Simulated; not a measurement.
# LuBe6: from a guess to a relaxed structure

The task: take a trial cell of LuBe6 to zero force and stress.

Computed with an electronic-structure code (DFT PBE, scalar-relativistic, plane waves, PAW, unless a step's input says otherwise).

1 further run of the same task is left out (it didn't finish).

**1. The starting structure**

The structure is cubic, space group Im-3m (No. 229). Conventional cell: a = 5.632 Å, b = 5.632 Å, c = 5.632 Å, α = 90.00°, β = 90.00°, γ = 90.00°. Lu (site symmetry m-3m) has 6 Be at 1.64 Å as nearest neighbours. Around Be (site symmetry 4mm) lie 1 Lu at 1.64 Å.

Structure file:

```cif
data_structure
_symmetry_space_group_name_H-M 'P 1'
_symmetry_Int_Tables_number 1
_cell_length_a 4.8778
_cell_length_b 4.8778
_cell_length_c 4.8778
_cell_angle_alpha 109.471
_cell_angle_beta 109.471
_cell_angle_gamma 109.471
_cell_volume 89.34
loop_
_atom_site_label
_atom_site_type_symbol
_atom_site_fract_x
_atom_site_fract_y
_atom_site_fract_z
_atom_site_occupancy
Lu1 Lu 0.00000 0.00000 0.00000 1
Be1 Be 0.00000 0.29139 0.29139 1
Be2 Be 0.00000 0.70861 0.70861 1
Be3 Be 0.29139 0.00000 0.29139 1
Be4 Be 0.70861 0.00000 0.70861 1
Be5 Be 0.29139 0.29139 0.00000 1
Be6 Be 0.70861 0.70861 0.00000 1
```

A structure generator made this guess: species swapped into a database cell of RhF6 (Im-3m, No. 229), with Lu on the Rh sites and Be on the F sites. Lengths come from tabulated atomic sizes and are only a guess.

**2. A first look at the guess**

input.yaml reads:

```yaml
crystal:
  lattice:
    - [-2.81618622, 2.81618622, 2.81618622]
    - [2.81618622, -2.81618622, 2.81618622]
    - [2.81618622, 2.81618622, -2.81618622]
  atoms:
    - { symbol: Lu, position: [0.0, 0.0, 0.0] }
    - { symbol: Be, position: [0.0, 0.29139286, 0.29139286] }
    - { symbol: Be, position: [0.0, 0.70860714, 0.70860714] }
    - { symbol: Be, position: [0.29139286, 0.0, 0.29139286] }
    - { symbol: Be, position: [0.70860714, 0.0, 0.70860714] }
    - { symbol: Be, position: [0.29139286, 0.29139286, 0.0] }
    - { symbol: Be, position: [0.70860714, 0.70860714, 0.0] }
basis:
  ecutwfc: 420
kpoints:
  mp_grid: { grid: [4, 4, 4] }
hamiltonian:
  xc: pbe
scf:
  occupations: { method: gaussian, width: 0.1 }
  lower_state_search: "off"
output:
  forces: true
  stress: true
  eigenvalues: true
```

Command:

```console
dft run input.yaml --threads 1 --pin off --max-ram 2048MiB --backend cpu --events-out ev --progress --plain --runs-dir out
```

Output, shortened:

```text
[...]
SCF converged after 10 iterations
Free energy (F): -15252.769802 eV
[...]
E sigma→0 (E₀):  -15252.747093 eV
Entropy (-TS):   -0.045419 eV (-6.488 meV/atom)
Fermi energy:    6.897964 eV
[...]
--- Forces (eV/Å), atoms counted from 1 ---
  atom   1  Lu     0.00000000     0.00000000     0.00000000
  atom   2  Be    12.40300985     0.00000000     0.00000000
  atom   3  Be   -12.40300985    -0.00000000     0.00000000
  atom   4  Be    -0.00000000    12.40300985    -0.00000000
  atom   5  Be     0.00000000   -12.40300985     0.00000000
  atom   6  Be     0.00000000     0.00000000    12.40300985
  atom   7  Be     0.00000000     0.00000000   -12.40300985
[...]
--- Stress (GPa, compression-positive) ---
       66.268323       0.000000       0.000000
       -0.000000      66.268323      -0.000000
       -0.000000       0.000000      66.268323
  P = ⅓ Tr σ = 66.2683 GPa (662.683 kbar)
--- Band table (eV; the first three rows and the last of 8) ---
  k-point 0: bands = ["-49.0871", "-20.7357", "-20.7357", "-20.7357", "0.2164", "1.4891", "1.4891", "1.4891", "1.5797", "1.5797", "1.5797", "1.8405", "3.9654", "3.9654", "3.9654", "7.0193", "7.0193", "7.6164", "7.6164", "8.1612", "8.1612", "8.1612", "8.2046", "9.8826", "9.8826", "9.8826"]
[...]
```

Run time: 2.5 s. Hardware: 1 thread of Arm Neoverse V1, shared host; peak memory 0.33 GiB.

From the probe: pressure 66.3 GPa, largest force 12.40 eV/Å, gap on this mesh none (metal). A cheap, loose relaxation comes first.

(Part 1 of 3 ends here.)
